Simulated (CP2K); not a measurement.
**CHBrF2 (bromodifluoromethane): r2SCAN/TZV2P-MOLOPT-SCAN-GTH (core potential)**

Aim: the energy change on altering one bond length of CHBrF2 (bromodifluoromethane) at r2SCAN/TZV2P-MOLOPT-SCAN-GTH (core potential), from 2 runs. 

The results are computed with CP2K 2026.2.

**The experiment to reproduce.**

From NIST CCCBDB, for the gas: dipole moment 1.5 D.

The results are compared with them further down.

## Step 1: The system as given

The species is CHBrF2 (5 atoms), meant as a singlet with charge 0. As SMILES, `FC(F)Br`. Geometry: relaxed at PBE0-D4/def2-TZVP.

Bond lengths: F1–C2 1.332 Å, C2–F3 1.332 Å, C2–Br4 1.938 Å, C2–H5 1.090 Å. Angles: F1–C2–F3 108.5°, F1–C2–Br4 109.7°, F3–C2–Br4 109.7°, F1–C2–H5 110.3°, F3–C2–H5 110.3°, Br4–C2–H5 108.2°.

## Step 2: The energy at r2SCAN/TZV2P-MOLOPT-SCAN-GTH (core potential)

The input, molecule.xyz:

```xyz
5

F      0.174340    -0.623850     1.201130
C      0.141760     0.019230     0.034970
F      0.707870    -0.753840    -0.890480
Br    -1.695370     0.389750    -0.456680
H      0.671400     0.968700     0.111060
```

The input, qs.inp:

```
&GLOBAL
   PROJECT_NAME qs
   RUN_TYPE ENERGY
   PRINT_LEVEL MEDIUM
&END GLOBAL
&FORCE_EVAL
   METHOD QS
   &DFT
      BASIS_SET_FILE_NAME BASIS_MOLOPT_UZH
      POTENTIAL_FILE_NAME POTENTIAL_UZH
      # Quickstep
      &QS
         METHOD GPW
         EPS_DEFAULT 1.0E-10
      &END QS
      # real-space grids
      &MGRID
         CUTOFF 550
         REL_CUTOFF 50
         NGRIDS 4
      &END MGRID
      &POISSON
         PERIODIC NONE
         POISSON_SOLVER MULTIPOLE
      &END POISSON
      &SCF
         SCF_GUESS ATOMIC
         EPS_SCF 1.0E-06
         MAX_SCF 40
         &OT
            MINIMIZER DIIS
            PRECONDITIONER FULL_SINGLE_INVERSE
         &END OT
         &OUTER_SCF
            EPS_SCF 1.0E-06
            MAX_SCF 5
         &END OUTER_SCF
      &END SCF
      &XC
         &XC_FUNCTIONAL
            &MGGA_X_R2SCAN
            &END MGGA_X_R2SCAN
            &MGGA_C_R2SCAN
            &END MGGA_C_R2SCAN
         &END XC_FUNCTIONAL
      &END XC
      # extra output
      &PRINT
         &MOMENTS
            PERIODIC F
            REFERENCE COM
            MAX_MOMENT 1
         &END MOMENTS
         &MO_CUBES
            NLUMO 3
            NHOMO -1
            WRITE_CUBE F
         &END MO_CUBES
         &HIRSHFELD OFF
         &END HIRSHFELD
      &END PRINT
   &END DFT
   # atoms, cell and kinds
   &SUBSYS
      &CELL
         ABC 9.4 8.7 9.1
         PERIODIC NONE
      &END CELL
      &TOPOLOGY
         COORD_FILE_NAME molecule.xyz
         COORD_FILE_FORMAT XYZ
         &CENTER_COORDINATES
         &END CENTER_COORDINATES
      &END TOPOLOGY
      &KIND F
         BASIS_SET TZV2P-MOLOPT-SCAN-GTH-q7
         POTENTIAL GTH-SCAN-q7
      &END KIND
      &KIND C
         BASIS_SET TZV2P-MOLOPT-SCAN-GTH-q4
         POTENTIAL GTH-SCAN-q4
      &END KIND
      &KIND Br
         BASIS_SET TZV2P-MOLOPT-SCAN-GTH-q7
         POTENTIAL GTH-SCAN-q7
      &END KIND
      &KIND H
         BASIS_SET TZV2P-MOLOPT-SCAN-GTH-q1
         POTENTIAL GTH-SCAN-q1
      &END KIND
   &END SUBSYS
&END FORCE_EVAL
```

Started as:

```bash
$ OMP_NUM_THREADS=1 cp2k.psmp qs.inp > qs.out
```

What it wrote:

```text
CP2K| version string:                                       CP2K version 2026.2
[...]
 GLOBAL| Method name                                                        CP2K
[...]
 GLOBAL| Run type                                                         ENERGY
[...]
 DFT| Spin restricted Kohn-Sham (RKS) calculation                            RKS
 DFT| Multiplicity                                                             1
[...]
 DFT| Charge                                                                   0
[...]
 FUNCTIONAL| MGGA_X_R2SCAN:
[...]
 FUNCTIONAL| MGGA_C_R2SCAN:
[...]
 QS| Method:                                                                 GPW
[...]
 QS| Density cutoff [a.u.]:                                                275.0
[...]
 QS| Relative density cutoff [a.u.]:                                        25.0
[...]
                             - Atoms:                                          5
[...]
                             - Spherical basis functions:                    130
[...]
 Number of electrons:                                                         26
[...]
     1 OT DIIS     0.80E-01    2.2     0.09904300       -66.6587930344 -6.67E+01
[...]
    26 OT DIIS     0.80E-01    2.5     0.00000073       -68.1516713037 -2.83E-10
  *** SCF run converged in    26 steps ***
[...]
  Overlap energy of the core charge distribution:               0.00000027023178
  Self energy of the core charge distribution:               -172.38626446505185
  Core Hamiltonian energy:                                     47.09876371714252
  Hartree energy:                                              71.15404122671615
  Exchange-correlation energy:                                -14.01821205271250
  Total energy:                                               -68.15167130367391
[...]
                     Mulliken Population Analysis
 #  Atom  Element  Kind  Atomic population                           Net charge
       1     F        1          7.178249                             -0.178249
       2     C        2          3.538186                              0.461814
       3     F        1          7.179231                             -0.179231
       4     Br       3          7.126909                             -0.126909
       5     H        4          0.977425                              0.022575
 # Total charge                             26.000000                  0.000000
[...]
  Dipole moment [Debye]
    X=  0.7446967E+00 Y=  0.1144484E+01 Z=  0.1234446E+00  Total=      1.3710055
[...]
 HOMO - LUMO gap [eV] :    6.455302
 ENERGY| Total FORCE_EVAL ( QS ) energy [hartree]            -68.151671303673908
[...]
```

Run time: 71 s. Hardware: 1 thread of Arm Neoverse V1, shared host; peak memory 0.98 GiB.

## Step 3: The distorted shape at the same level

The input, molecule.inp:

```
&GLOBAL
   PROJECT_NAME molecule
   RUN_TYPE ENERGY
   PRINT_LEVEL MEDIUM
&END GLOBAL

&FORCE_EVAL
   METHOD Quickstep
   &DFT
      BASIS_SET_FILE_NAME BASIS_MOLOPT_UZH
      POTENTIAL_FILE_NAME POTENTIAL_UZH
      CHARGE 0
      MULTIPLICITY 1
      &QS
         METHOD GPW
         EPS_DEFAULT 1.0E-10
      &END QS
      &MGRID
         CUTOFF 550
         REL_CUTOFF 50
         NGRIDS 4
      &END MGRID
      &POISSON
         PERIODIC NONE
         POISSON_SOLVER MULTIPOLE
      &END POISSON
      &SCF
         SCF_GUESS ATOMIC
         EPS_SCF 1.0E-06
         MAX_SCF 80
         ADDED_MOS 10
         &DIAGONALIZATION
            ALGORITHM STANDARD
         &END DIAGONALIZATION
         &MIXING
            METHOD DIRECT_P_MIXING
            ALPHA 0.4
         &END MIXING
      &END SCF
      &XC
         &XC_FUNCTIONAL
            &MGGA_X_R2SCAN
            &END MGGA_X_R2SCAN
            &MGGA_C_R2SCAN
            &END MGGA_C_R2SCAN
         &END XC_FUNCTIONAL
      &END XC
      &PRINT
         &MOMENTS
            PERIODIC F
            REFERENCE COM
            MAX_MOMENT 1
         &END MOMENTS
         &MO ON
            ENERGIES T
            OCCUPATION_NUMBERS T
            NDIGITS 6
            &EACH
               QS_SCF 0
            &END EACH
            ADD_LAST NUMERIC
         &END MO
         &HIRSHFELD OFF
         &END HIRSHFELD
      &END PRINT
   &END DFT
   &SUBSYS
      &CELL
         ABC [angstrom] 9.7 9.1 9.6
         PERIODIC NONE
      &END CELL
      &COORD
         F     -0.108716    -0.237314     1.663856
         C     -0.141296     0.405766     0.497696
         F      0.707870    -0.753840    -0.890480
         Br    -1.978426     0.776286     0.006046
         H      0.388344     1.355236     0.573786
      &END COORD
      &TOPOLOGY
         &CENTER_COORDINATES
         &END CENTER_COORDINATES
      &END TOPOLOGY
      &KIND F
         BASIS_SET TZV2P-MOLOPT-SCAN-GTH-q7
         POTENTIAL GTH-SCAN-q7
      &END KIND
      &KIND C
         BASIS_SET TZV2P-MOLOPT-SCAN-GTH-q4
         POTENTIAL GTH-SCAN-q4
      &END KIND
      &KIND Br
         BASIS_SET TZV2P-MOLOPT-SCAN-GTH-q7
         POTENTIAL GTH-SCAN-q7
      &END KIND
      &KIND H
         BASIS_SET TZV2P-MOLOPT-SCAN-GTH-q1
         POTENTIAL GTH-SCAN-q1
      &END KIND
   &END SUBSYS
&END FORCE_EVAL
```

Started as:

```bash
$ OMP_NUM_THREADS=1 cp2k.psmp -i molecule.inp > molecule.out 2>&1
```

What it wrote:

```text
CP2K| version string:                                       CP2K version 2026.2
[...]
 GLOBAL| Method name                                                        CP2K
[...]
 GLOBAL| Run type                                                         ENERGY
[...]
 DFT| Spin restricted Kohn-Sham (RKS) calculation                            RKS
 DFT| Multiplicity                                                             1
[...]
 DFT| Charge                                                                   0
[...]
 FUNCTIONAL| MGGA_X_R2SCAN:
[...]
 FUNCTIONAL| MGGA_C_R2SCAN:
[...]
 QS| Method:                                                                 GPW
[...]
 QS| Density cutoff [a.u.]:                                                275.0
[...]
 QS| Relative density cutoff [a.u.]:                                        25.0
[...]
                             - Atoms:                                          5
[...]
                             - Spherical basis functions:                    130
[...]
 Number of electrons:                                                         26
[...]
     1 P_Mix/Diag. 0.40E+00    2.6     0.90376070       -67.9548046848 -6.80E+01
[...]
    24 DIIS/Diag.  0.17E-05    3.0     0.00000071       -68.0587984599 -6.42E-10
  *** SCF run converged in    24 steps ***
[...]
  Overlap energy of the core charge distribution:               0.00000026762368
  Self energy of the core charge distribution:               -172.38626446505185
  Core Hamiltonian energy:                                     46.44592250240921
  Hartree energy:                                              71.69181200500360
  Exchange-correlation energy:                                -13.81026876988768
  Total energy:                                               -68.05879845990304
[...]
                     Mulliken Population Analysis
 #  Atom  Element  Kind  Atomic population                           Net charge
       1     F        1          7.112717                             -0.112717
       2     C        2          3.522662                              0.477338
       3     F        1          7.402931                             -0.402931
       4     Br       3          6.983347                              0.016653
       5     H        4          0.978343                              0.021657
 # Total charge                             26.000000                  0.000000
[...]
  Dipole moment [Debye]
    X= -0.1447583E+01 Y=  0.2807960E+01 Z=  0.1994396E+01  Total=      3.7360077
 ENERGY| Total FORCE_EVAL ( QS ) energy [hartree]            -68.058798459903045
[...]
```

Wall time 75 s (1 thread of Arm Neoverse V1, shared host); peak memory 1.1 GiB.

## Step 4: Results

Level: r2SCAN/TZV2P-MOLOPT-SCAN-GTH (core potential).

| quantity | value |
| --- | --- |
| first shape: total energy | -68.15167 Eh |
| first shape: dipole moment | 1.37 D |
| first shape: HOMO energy | -7.73 eV |
| first shape: LUMO energy | -1.28 eV |
| first shape: HOMO–LUMO gap | 6.46 eV |
| distorted shape: total energy | -68.05880 Eh |
| distorted shape: dipole moment | 3.74 D |
| distorted shape: HOMO energy | -8.13 eV |
| distorted shape: LUMO energy | -4.47 eV |
| distorted shape: HOMO–LUMO gap | 3.66 eV |
| energy change with the C2–F3 bond stretched from 1.332 to 1.998 Å | 2.527 eV |

In words: One bond (distorted shape) is far stretched, which a spin-restricted single reference describes badly; a broken-symmetry solution may lie lower. With the C2–F3 bond stretched from 1.332 to 1.998 Å the energy rises by 2.53 eV (58 kcal/mol). The first shape isn't relaxed at this level, so the change isn't measured from a minimum. A restricted reference can't describe the breaking bond well at this length. The measured dipole moment is 1.50 D (NIST CCCBDB); the computed value is 0.13 D (9 %) too low.
